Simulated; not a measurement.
**AlGaO (triplet): PBE, r2SCAN, PBE0, B3LYP, r2SCANh over vertical spin and charge gaps and displaced geometries, cc-pVDZ**

How well do these functionals follow the top wave-function level for AlGaO (triplet) over vertical spin and charge gaps and displaced geometries?

The runs use an electronic-structure code, Gaussian basis; cc-pVDZ, all electrons in the functionals.

The runs, in order: PBE, r2SCAN, PBE0, B3LYP, r2SCANh, at charge 0, triplet; charge 0, singlet; charge 0, quintet; charge 1, doublet; charge 1, quartet; displaced geometry v1; displaced geometry v2 (not every functional at every point).

35 further runs of the same task are left out: 12 for a known fault of the program, 13 that didn't finish, 10 set aside as unsound or not needed.

### 1 The geometry

The geometry is a PBE0/def2-TZVP stationary point (not a proven minimum). No spin-orbit coupling is included. The filled d shell of Ga may be among the frozen orbitals whatever the setting's name suggests; the logs give the count.

3 atoms, charge 0, spin multiplicity 3.

Atoms are counted from 1 here; the program's logs count them from 0.

Bond lengths: Al1–O2 1.696 Å, O2–Ga3 1.801 Å. Angles: Al1–O2–Ga3 180.0°.

No dispersion term is added. B3LYP takes the VWN-RPA correlation.

The geometry shown and the zero of energy belong to the point charge 0, triplet. The yardstick, UCCSDT(Q), and other wave-function levels (R restricted, U unrestricted, valence and pair active spaces) come from earlier runs.

### 2 PBE, charge 0, triplet

Contents of in.yaml:

```yaml
crystal:
  periodic: [false, false, false]
  atoms:
    - {symbol: Al, position_ang: [0.000000, 0.000000, 1.730700]}
    - {symbol: O, position_ang: [0.000000, 0.000000, 0.035000]}
    - {symbol: Ga, position_ang: [0.000000, 0.000000, -1.765700]}
basis:
  gaussian: {orbitals: cc-pVDZ}
magnetization: {spin_polarized: true, initial_magnetization: 2}
hamiltonian: {xc: {name: PBE}}
output: {orbitals: {seedname: orbitals}}
```

Command:

```sh
$ dft run in.yaml --threads 1 --pin off --events-out ev --progress --plain --max-ram 2393MiB
```

The log of the run, cut to the lines that bear on the results:

```text
Functional definition: PBE
  name "PBE"
  cite "Perdew, Burke & Ernzerhof, Phys. Rev. Lett. 77, 3865 (1996) doi:10.1103/PhysRevLett.77.3865"
  parent pbe
[...]
766 factors; their error is unknown
[...]
mean field -61006.52121011 eV, -2241.9483027663 hartree, gradient 5.4e-5 eV, S^2 2.002598; 6 other end points of the search recorded, 0 dependent functions left out
reference -61006.52124156 eV, -2241.9483039220 hartree; 27, 25 occupied and 32, 34 virtual orbitals, 766 factors
Total energy: -61006.52124156 eV, -2241.9483039220 hartree
```

Run time: 10 s. Hardware: 1 thread of Arm Neoverse V2, shared host.

From the report: ⟨S²⟩ of the determinant 2.003 (pure triplet: 2.00).

### 3 PBE, charge 0, singlet

Edit in.yaml of step 2 so:

```diff
@@ -8,3 +8,2 @@
   gaussian: {orbitals: cc-pVDZ}
-magnetization: {spin_polarized: true, initial_magnetization: 2}
 hamiltonian: {xc: {name: PBE}}
```

The command is unchanged.

The log of the run, cut to the lines that bear on the results:

```text
Functional definition: PBE
  name "PBE"
  cite "Perdew, Burke & Ernzerhof, Phys. Rev. Lett. 77, 3865 (1996) doi:10.1103/PhysRevLett.77.3865"
  parent pbe
[...]
766 factors; their error is unknown
[...]
mean field -61009.39728771 eV, -2242.0539966686 hartree, gradient 1.1e-5 eV, S^2 0.000000; 0 other end points of the search recorded, 0 dependent functions left out
reference -61009.39731818 eV, -2242.0539977884 hartree; 26, 26 occupied and 33, 33 virtual orbitals, 766 factors
Total energy: -61009.39731818 eV, -2242.0539977884 hartree
```

It took 1.1 s on 1 thread of Arm Neoverse V2, shared host.

From charge 0, triplet: -2.876 eV.

### 4 PBE, charge 0, quintet

Edit in.yaml of step 3 so:

```diff
@@ -8,2 +8,3 @@
   gaussian: {orbitals: cc-pVDZ}
+magnetization: {spin_polarized: true, initial_magnetization: 4}
 hamiltonian: {xc: {name: PBE}}
```

The command is unchanged.

The log of the run, cut to the lines that bear on the results:

```text
Functional definition: PBE
  name "PBE"
  cite "Perdew, Burke & Ernzerhof, Phys. Rev. Lett. 77, 3865 (1996) doi:10.1103/PhysRevLett.77.3865"
  parent pbe
[...]
766 factors; their error is unknown
[...]
mean field -61002.81286524 eV, -2241.8120236060 hartree, gradient 2.8e-5 eV, S^2 6.011391; 8 other end points of the search recorded, 0 dependent functions left out
reference -61002.81289675 eV, -2241.8120247639 hartree; 28, 24 occupied and 31, 35 virtual orbitals, 766 factors
Total energy: -61002.81289675 eV, -2241.8120247639 hartree
```

Wall time 14 s (1 thread of Arm Neoverse V2, shared host).

From the report: ⟨S²⟩ of the determinant 6.011 (pure quintet: 6.00).

From charge 0, triplet: +3.708 eV.

### 5 PBE, charge 1, doublet

Edit in.yaml of step 4 so:

```diff
@@ -8,3 +8,4 @@
   gaussian: {orbitals: cc-pVDZ}
-magnetization: {spin_polarized: true, initial_magnetization: 4}
+total_charge: 1
+magnetization: {spin_polarized: true, initial_magnetization: 1}
 hamiltonian: {xc: {name: PBE}}
```

The command is unchanged.

The log of the run, cut to the lines that bear on the results:

```text
Functional definition: PBE
  name "PBE"
  cite "Perdew, Burke & Ernzerhof, Phys. Rev. Lett. 77, 3865 (1996) doi:10.1103/PhysRevLett.77.3865"
  parent pbe
[...]
766 factors; their error is unknown
[...]
mean field -61001.52332928 eV, -2241.7646340333 hartree, gradient 1.7e-5 eV, S^2 0.753515; 1 other end points of the search recorded, 0 dependent functions left out
reference -61001.52336402 eV, -2241.7646353102 hartree; 26, 25 occupied and 33, 34 virtual orbitals, 766 factors
Total energy: -61001.52336402 eV, -2241.7646353102 hartree
```

It took 3.3 s on 1 thread of Arm Neoverse V2, shared host.

From the report: ⟨S²⟩ of the determinant 0.754 (pure doublet: 0.75).

From charge 0, triplet: +4.998 eV.

### 6 PBE, charge 1, quartet

Edit in.yaml of step 5 so:

```diff
@@ -9,3 +9,3 @@
 total_charge: 1
-magnetization: {spin_polarized: true, initial_magnetization: 1}
+magnetization: {spin_polarized: true, initial_magnetization: 3}
 hamiltonian: {xc: {name: PBE}}
```

Same command.

The log of the run, cut to the lines that bear on the results:

```text
Functional definition: PBE
  name "PBE"
  cite "Perdew, Burke & Ernzerhof, Phys. Rev. Lett. 77, 3865 (1996) doi:10.1103/PhysRevLett.77.3865"
  parent pbe
[...]
766 factors; their error is unknown
[...]
mean field -60997.36528512 eV, -2241.6118287291 hartree, gradient 2.0e-5 eV, S^2 3.756354; 7 other end points of the search recorded, 0 dependent functions left out
reference -60997.36532215 eV, -2241.6118300897 hartree; 27, 24 occupied and 32, 35 virtual orbitals, 766 factors
Total energy: -60997.36532215 eV, -2241.6118300897 hartree
```

It took 12 s on 1 thread of Arm Neoverse V2, shared host.

From the report: ⟨S²⟩ of the determinant 3.756 (pure quartet: 3.75).

From charge 0, triplet: +9.156 eV.

### 7 PBE, displaced geometry v1

Contents of in.yaml:

```yaml
crystal:
  periodic: [false, false, false]
  atoms:
    - {symbol: Al, position_ang: [-0.015433, -0.009008, 1.752340]}
    - {symbol: O, position_ang: [-0.016266, -0.025151, 0.045487]}
    - {symbol: Ga, position_ang: [0.031698, 0.034159, -1.797827]}
basis:
  gaussian: {orbitals: cc-pVDZ}
magnetization: {spin_polarized: true, initial_magnetization: 2}
hamiltonian: {xc: {name: PBE}}
output: {orbitals: {seedname: orbitals}}
```

Launched as before.

The log of the run, cut to the lines that bear on the results:

```text
Functional definition: PBE
  name "PBE"
  cite "Perdew, Burke & Ernzerhof, Phys. Rev. Lett. 77, 3865 (1996) doi:10.1103/PhysRevLett.77.3865"
  parent pbe
[...]
766 factors; their error is unknown
[...]
mean field -61006.56122973 eV, -2241.9497734602 hartree, gradient 1.5e-6 eV, S^2 2.002885; 11 other end points of the search recorded, 0 dependent functions left out
reference -61006.56126129 eV, -2241.9497746198 hartree; 27, 25 occupied and 32, 34 virtual orbitals, 766 factors
Total energy: -61006.56126129 eV, -2241.9497746198 hartree
```

Run time: 38 s. Hardware: 1 thread of Arm Neoverse V2, shared host.

From the report: ⟨S²⟩ of the determinant 2.003 (pure triplet: 2.00).

From charge 0, triplet: -0.040 eV.

### 8 PBE, displaced geometry v2

Contents of in.yaml:

```yaml
crystal:
  periodic: [false, false, false]
  atoms:
    - {symbol: Al, position_ang: [0.084376, 0.005225, 1.725698]}
    - {symbol: O, position_ang: [-0.080498, 0.013599, 0.041591]}
    - {symbol: Ga, position_ang: [-0.003878, -0.018825, -1.767289]}
basis:
  gaussian: {orbitals: cc-pVDZ}
magnetization: {spin_polarized: true, initial_magnetization: 2}
hamiltonian: {xc: {name: PBE}}
output: {orbitals: {seedname: orbitals}}
```

Launched as before.

The log of the run, cut to the lines that bear on the results:

```text
Functional definition: PBE
  name "PBE"
  cite "Perdew, Burke & Ernzerhof, Phys. Rev. Lett. 77, 3865 (1996) doi:10.1103/PhysRevLett.77.3865"
  parent pbe
[...]
766 factors; their error is unknown
[...]
mean field -61006.52030219 eV, -2241.9482694009 hartree, gradient 2.5e-6 eV, S^2 2.002641; 7 other end points of the search recorded, 0 dependent functions left out
reference -61006.52033372 eV, -2241.9482705596 hartree; 27, 25 occupied and 32, 34 virtual orbitals, 766 factors
Total energy: -61006.52033372 eV, -2241.9482705596 hartree
```

Wall time 19 s (1 thread of Arm Neoverse V2, shared host).

From the report: ⟨S²⟩ of the determinant 2.003 (pure triplet: 2.00).

From charge 0, triplet: +0.001 eV.

### 9 r2SCAN, charge 0, triplet

Contents of in.yaml:

```yaml
crystal:
  periodic: [false, false, false]
  atoms:
    - {symbol: Al, position_ang: [0.000000, 0.000000, 1.730700]}
    - {symbol: O, position_ang: [0.000000, 0.000000, 0.035000]}
    - {symbol: Ga, position_ang: [0.000000, 0.000000, -1.765700]}
basis:
  gaussian: {orbitals: cc-pVDZ}
magnetization: {spin_polarized: true, initial_magnetization: 2}
hamiltonian: {xc: {name: r2SCAN}}
output: {forces: true}
```

The command is unchanged.

The log of the run:

```text
Functional definition: r2SCAN
  name "r2SCAN"
  cite "Furness, Kaplan, Ning, Perdew & Sun, J. Phys. Chem. Lett. 11, 8208 (2020) doi:10.1021/acs.jpclett.0c02405"
  cite "Furness, Kaplan, Ning, Perdew & Sun, J. Phys. Chem. Lett. 11, 9248 (2020) doi:10.1021/acs.jpclett.0c03077"
  parent r2scan
  parameter k0 = 0.174
  parameter k1 = 0.065
  parameter a1 = 4.9479
  exchange = r2scan_x(k0 = k0, k1 = k1, a1 = a1)
  correlation = r2scan_c
766 factors; their error is unknown
mean field evaluation 1: about -61008.2106 eV, gradient 4.6e1 eV
mean field evaluation 2: about -60850.6779 eV, gradient 1.4e2 eV
mean field evaluation 4: about -61016.8057 eV, gradient 9.3e0 eV
mean field evaluation 8: about -61018.1545 eV, gradient 3.1e-1 eV
mean field evaluation 16: about -61018.1191 eV, gradient 1.1e-4 eV
mean field evaluation 32: about -61015.3871 eV, gradient 9.4e0 eV
mean field evaluation 64: about -61018.0742 eV, gradient 1.6e0 eV
mean field -61018.11910108 eV, -2242.3745173981 hartree, gradient 9.0e-6 eV, S^2 2.003090; 4 other end points of the search recorded, 0 dependent functions left out
the calculation of the forces begins
reference -61018.11911559 eV, -2242.3745179314 hartree; 27, 25 occupied and 32, 34 virtual orbitals, 766 factors
Total energy: -61018.11911559 eV, -2242.3745179314 hartree
Atom 0 at     0.000000     0.000000     1.730700 Å, force    -0.000000    -0.000000     1.116756 eV/Å
Atom 1 at     0.000000     0.000000     0.035000 Å, force     0.000000     0.000000    -0.699214 eV/Å
Atom 2 at     0.000000     0.000000    -1.765700 Å, force    -0.000000    -0.000000    -0.417542 eV/Å
Dipole moment:     0.000000    -0.000000     0.027819 e Å
```

Run time: 24 s. Hardware: 1 thread of Arm Neoverse V2, shared host.

From the report: ⟨S²⟩ of the determinant 2.003 (pure triplet: 2.00).

### 10 r2SCAN, charge 0, singlet

Edit in.yaml of step 9 so:

```diff
@@ -8,3 +8,2 @@
   gaussian: {orbitals: cc-pVDZ}
-magnetization: {spin_polarized: true, initial_magnetization: 2}
 hamiltonian: {xc: {name: r2SCAN}}
```

Launched as before.

The log of the run, cut to the lines that bear on the results:

```text
Functional definition: r2SCAN
  name "r2SCAN"
  cite "Furness, Kaplan, Ning, Perdew & Sun, J. Phys. Chem. Lett. 11, 8208 (2020) doi:10.1021/acs.jpclett.0c02405"
  cite "Furness, Kaplan, Ning, Perdew & Sun, J. Phys. Chem. Lett. 11, 9248 (2020) doi:10.1021/acs.jpclett.0c03077"
  parent r2scan
[...]
766 factors; their error is unknown
[...]
reference -61020.86520920 eV, -2242.4754350101 hartree; 26, 26 occupied and 33, 33 virtual orbitals, 766 factors
Total energy: -61020.86520920 eV, -2242.4754350101 hartree
Atom 0 at     0.000000     0.000000     1.730700 Å, force    -0.000000    -0.000000     1.175762 eV/Å
Atom 1 at     0.000000     0.000000     0.035000 Å, force     0.000000     0.000000    -0.606123 eV/Å
Atom 2 at     0.000000     0.000000    -1.765700 Å, force    -0.000000    -0.000000    -0.569639 eV/Å
Dipole moment:     0.000000    -0.000000    -0.184008 e Å
```

It took 3.5 s on 1 thread of Arm Neoverse V2, shared host.

From charge 0, triplet: -2.746 eV.

### 11 r2SCAN, charge 0, quintet

Edit in.yaml of step 10 so:

```diff
@@ -8,3 +8,3 @@
   gaussian: {orbitals: cc-pVDZ}
+magnetization: {spin_polarized: true, initial_magnetization: 4}
 hamiltonian: {xc: {name: r2SCAN}}
-output: {forces: true}
```

Same command.

The log of the run, cut to the lines that bear on the results:

```text
Functional definition: r2SCAN
  name "r2SCAN"
  cite "Furness, Kaplan, Ning, Perdew & Sun, J. Phys. Chem. Lett. 11, 8208 (2020) doi:10.1021/acs.jpclett.0c02405"
  cite "Furness, Kaplan, Ning, Perdew & Sun, J. Phys. Chem. Lett. 11, 9248 (2020) doi:10.1021/acs.jpclett.0c03077"
  parent r2scan
[...]
766 factors; their error is unknown
[...]
mean field -61014.71735128 eV, -2242.2495053986 hartree, gradient 7.0e-6 eV, S^2 6.022114; 9 other end points of the search recorded, 0 dependent functions left out
reference -61014.71736727 eV, -2242.2495059863 hartree; 28, 24 occupied and 31, 35 virtual orbitals, 766 factors
Total energy: -61014.71736727 eV, -2242.2495059863 hartree
```

Run time: 31 s. Hardware: 1 thread of Arm Neoverse V2, shared host.

From the report: ⟨S²⟩ of the determinant 6.022 (pure quintet: 6.00).

From charge 0, triplet: +3.402 eV.

### 12 r2SCAN, charge 1, doublet

Edit in.yaml of step 11 so:

```diff
@@ -8,3 +8,4 @@
   gaussian: {orbitals: cc-pVDZ}
-magnetization: {spin_polarized: true, initial_magnetization: 4}
+total_charge: 1
+magnetization: {spin_polarized: true, initial_magnetization: 1}
 hamiltonian: {xc: {name: r2SCAN}}
```

Same command.

The log of the run, cut to the lines that bear on the results:

```text
Functional definition: r2SCAN
  name "r2SCAN"
  cite "Furness, Kaplan, Ning, Perdew & Sun, J. Phys. Chem. Lett. 11, 8208 (2020) doi:10.1021/acs.jpclett.0c02405"
  cite "Furness, Kaplan, Ning, Perdew & Sun, J. Phys. Chem. Lett. 11, 9248 (2020) doi:10.1021/acs.jpclett.0c03077"
  parent r2scan
[...]
766 factors; their error is unknown
[...]
mean field -61012.94787942 eV, -2242.1844785072 hartree, gradient 7.2e-5 eV, S^2 0.757798; 1 other end points of the search recorded, 0 dependent functions left out
reference -61012.94789501 eV, -2242.1844790802 hartree; 26, 25 occupied and 33, 34 virtual orbitals, 766 factors
Total energy: -61012.94789501 eV, -2242.1844790802 hartree
```

It took 9.5 s on 1 thread of Arm Neoverse V2, shared host.

From the report: ⟨S²⟩ of the determinant 0.758 (pure doublet: 0.75).

From charge 0, triplet: +5.171 eV.

### 13 r2SCAN, charge 1, quartet

Edit in.yaml of step 12 so:

```diff
@@ -9,3 +9,4 @@
 total_charge: 1
-magnetization: {spin_polarized: true, initial_magnetization: 1}
+magnetization: {spin_polarized: true, initial_magnetization: 3}
 hamiltonian: {xc: {name: r2SCAN}}
+output: {forces: true}
```

The command is unchanged.

The log of the run:

```text
Functional definition: r2SCAN
  name "r2SCAN"
  cite "Furness, Kaplan, Ning, Perdew & Sun, J. Phys. Chem. Lett. 11, 8208 (2020) doi:10.1021/acs.jpclett.0c02405"
  cite "Furness, Kaplan, Ning, Perdew & Sun, J. Phys. Chem. Lett. 11, 9248 (2020) doi:10.1021/acs.jpclett.0c03077"
  parent r2scan
  parameter k0 = 0.174
  parameter k1 = 0.065
  parameter a1 = 4.9479
  exchange = r2scan_x(k0 = k0, k1 = k1, a1 = a1)
  correlation = r2scan_c
766 factors; their error is unknown
mean field evaluation 1: about -60982.9214 eV, gradient 7.9e1 eV
mean field evaluation 2: about -60774.1995 eV, gradient 1.4e2 eV
mean field evaluation 4: about -61007.5248 eV, gradient 1.2e1 eV
mean field evaluation 8: about -61009.2468 eV, gradient 4.3e-1 eV
mean field evaluation 16: about -61009.2131 eV, gradient 1.0e-4 eV
mean field evaluation 32: about -61008.3236 eV, gradient 4.8e0 eV
mean field evaluation 64: about -61009.1228 eV, gradient 1.1e0 eV
mean field -61009.21305305 eV, -2242.0472261696 hartree, gradient 1.1e-5 eV, S^2 3.762478; 7 other end points of the search recorded, 0 dependent functions left out
the calculation of the forces begins
reference -61009.21307113 eV, -2242.0472268340 hartree; 27, 24 occupied and 32, 35 virtual orbitals, 766 factors
Total energy: -61009.21307113 eV, -2242.0472268340 hartree
Atom 0 at     0.000000     0.000000     1.730700 Å, force    -0.000000     0.000000     0.271920 eV/Å
Atom 1 at     0.000000     0.000000     0.035000 Å, force     0.000000     0.000000    -0.939397 eV/Å
Atom 2 at     0.000000     0.000000    -1.765700 Å, force    -0.000000    -0.000000     0.667477 eV/Å
Dipole moment:     0.000000     0.000000     0.738097 e Å
```

Run time: 24 s. Hardware: 1 thread of Arm Neoverse V2, shared host.

From the report: ⟨S²⟩ of the determinant 3.762 (pure quartet: 3.75).

From charge 0, triplet: +8.906 eV.

### 14 r2SCAN, displaced geometry v1

Contents of in.yaml:

```yaml
crystal:
  periodic: [false, false, false]
  atoms:
    - {symbol: Al, position_ang: [-0.015433, -0.009008, 1.752340]}
    - {symbol: O, position_ang: [-0.016266, -0.025151, 0.045487]}
    - {symbol: Ga, position_ang: [0.031698, 0.034159, -1.797827]}
basis:
  gaussian: {orbitals: cc-pVDZ}
magnetization: {spin_polarized: true, initial_magnetization: 2}
hamiltonian: {xc: {name: r2SCAN}}
output: {forces: true}
```

Launched as before.

The log of the run:

```text
Functional definition: r2SCAN
  name "r2SCAN"
  cite "Furness, Kaplan, Ning, Perdew & Sun, J. Phys. Chem. Lett. 11, 8208 (2020) doi:10.1021/acs.jpclett.0c02405"
  cite "Furness, Kaplan, Ning, Perdew & Sun, J. Phys. Chem. Lett. 11, 9248 (2020) doi:10.1021/acs.jpclett.0c03077"
  parent r2scan
  parameter k0 = 0.174
  parameter k1 = 0.065
  parameter a1 = 4.9479
  exchange = r2scan_x(k0 = k0, k1 = k1, a1 = a1)
  correlation = r2scan_c
766 factors; their error is unknown
mean field evaluation 1: about -61007.9611 eV, gradient 4.6e1 eV
mean field evaluation 2: about -60844.1364 eV, gradient 1.4e2 eV
mean field evaluation 4: about -61015.0453 eV, gradient 1.4e1 eV
mean field evaluation 8: about -61018.1631 eV, gradient 3.6e-1 eV
mean field evaluation 16: about -61018.1279 eV, gradient 3.0e-4 eV
mean field evaluation 32: about -61018.1281 eV, gradient 3.7e-4 eV
mean field evaluation 64: about -61018.1279 eV, gradient 7.7e-6 eV
mean field evaluation 96: about -61018.1279 eV, gradient 3.5e-3 eV
mean field evaluation 128: about -61018.1281 eV, gradient 2.3e-4 eV
mean field -61018.12823535 eV, -2242.3748530763 hartree, gradient 2.2e-10 eV, S^2 2.003453; 8 other end points of the search recorded, 0 dependent functions left out
the calculation of the forces begins
reference -61018.12824994 eV, -2242.3748536124 hartree; 27, 25 occupied and 32, 34 virtual orbitals, 766 factors
Total energy: -61018.12824994 eV, -2242.3748536124 hartree
Atom 0 at    -0.015433    -0.009008     1.752340 Å, force    -0.004344    -0.000885     0.683298 eV/Å
Atom 1 at    -0.016266    -0.025151     0.045487 Å, force     0.019279     0.020798    -1.090774 eV/Å
Atom 2 at     0.031698     0.034159    -1.797827 Å, force    -0.014934    -0.019914     0.407476 eV/Å
Dipole moment:     0.006783     0.010752     0.011429 e Å
```

It took 2.3 min on 1 thread of Arm Neoverse V2, shared host.

From the report: ⟨S²⟩ of the determinant 2.003 (pure triplet: 2.00).

From charge 0, triplet: -0.009 eV.

### 15 r2SCAN, displaced geometry v2

Contents of in.yaml:

```yaml
crystal:
  periodic: [false, false, false]
  atoms:
    - {symbol: Al, position_ang: [0.084376, 0.005225, 1.725698]}
    - {symbol: O, position_ang: [-0.080498, 0.013599, 0.041591]}
    - {symbol: Ga, position_ang: [-0.003878, -0.018825, -1.767289]}
basis:
  gaussian: {orbitals: cc-pVDZ}
magnetization: {spin_polarized: true, initial_magnetization: 2}
hamiltonian: {xc: {name: r2SCAN}}
output: {forces: true}
```

Same command.

The log of the run:

```text
Functional definition: r2SCAN
  name "r2SCAN"
  cite "Furness, Kaplan, Ning, Perdew & Sun, J. Phys. Chem. Lett. 11, 8208 (2020) doi:10.1021/acs.jpclett.0c02405"
  cite "Furness, Kaplan, Ning, Perdew & Sun, J. Phys. Chem. Lett. 11, 9248 (2020) doi:10.1021/acs.jpclett.0c03077"
  parent r2scan
  parameter k0 = 0.174
  parameter k1 = 0.065
  parameter a1 = 4.9479
  exchange = r2scan_x(k0 = k0, k1 = k1, a1 = a1)
  correlation = r2scan_c
766 factors; their error is unknown
mean field evaluation 1: about -61008.0330 eV, gradient 4.6e1 eV
mean field evaluation 2: about -60848.7984 eV, gradient 1.4e2 eV
mean field evaluation 4: about -61015.4328 eV, gradient 1.3e1 eV
mean field evaluation 8: about -61018.1491 eV, gradient 3.5e-1 eV
mean field evaluation 16: about -61018.1149 eV, gradient 3.8e-4 eV
mean field evaluation 32: about -61018.0689 eV, gradient 1.6e0 eV
mean field evaluation 64: about -61018.1126 eV, gradient 1.9e-6 eV
mean field evaluation 96: about -61015.2896 eV, gradient 9.4e0 eV
mean field -61018.11487677 eV, -2242.3743621575 hartree, gradient 3.9e-10 eV, S^2 2.003154; 7 other end points of the search recorded, 0 dependent functions left out
the calculation of the forces begins
reference -61018.11489132 eV, -2242.3743626923 hartree; 27, 25 occupied and 32, 34 virtual orbitals, 766 factors
Total energy: -61018.11489132 eV, -2242.3743626923 hartree
Atom 0 at     0.084376     0.005225     1.725698 Å, force     0.088552    -0.001292     1.195648 eV/Å
Atom 1 at    -0.080498     0.013599     0.041591 Å, force    -0.071963     0.001170    -0.960801 eV/Å
Atom 2 at    -0.003878    -0.018825    -1.767289 Å, force    -0.016589     0.000122    -0.234848 eV/Å
Dipole moment:     0.034026    -0.005324     0.020951 e Å
```

Run time: 81 s. Hardware: 1 thread of Arm Neoverse V2, shared host.

From the report: ⟨S²⟩ of the determinant 2.003 (pure triplet: 2.00).

From charge 0, triplet: +0.004 eV.

(Part 1 of 3 ends here.)
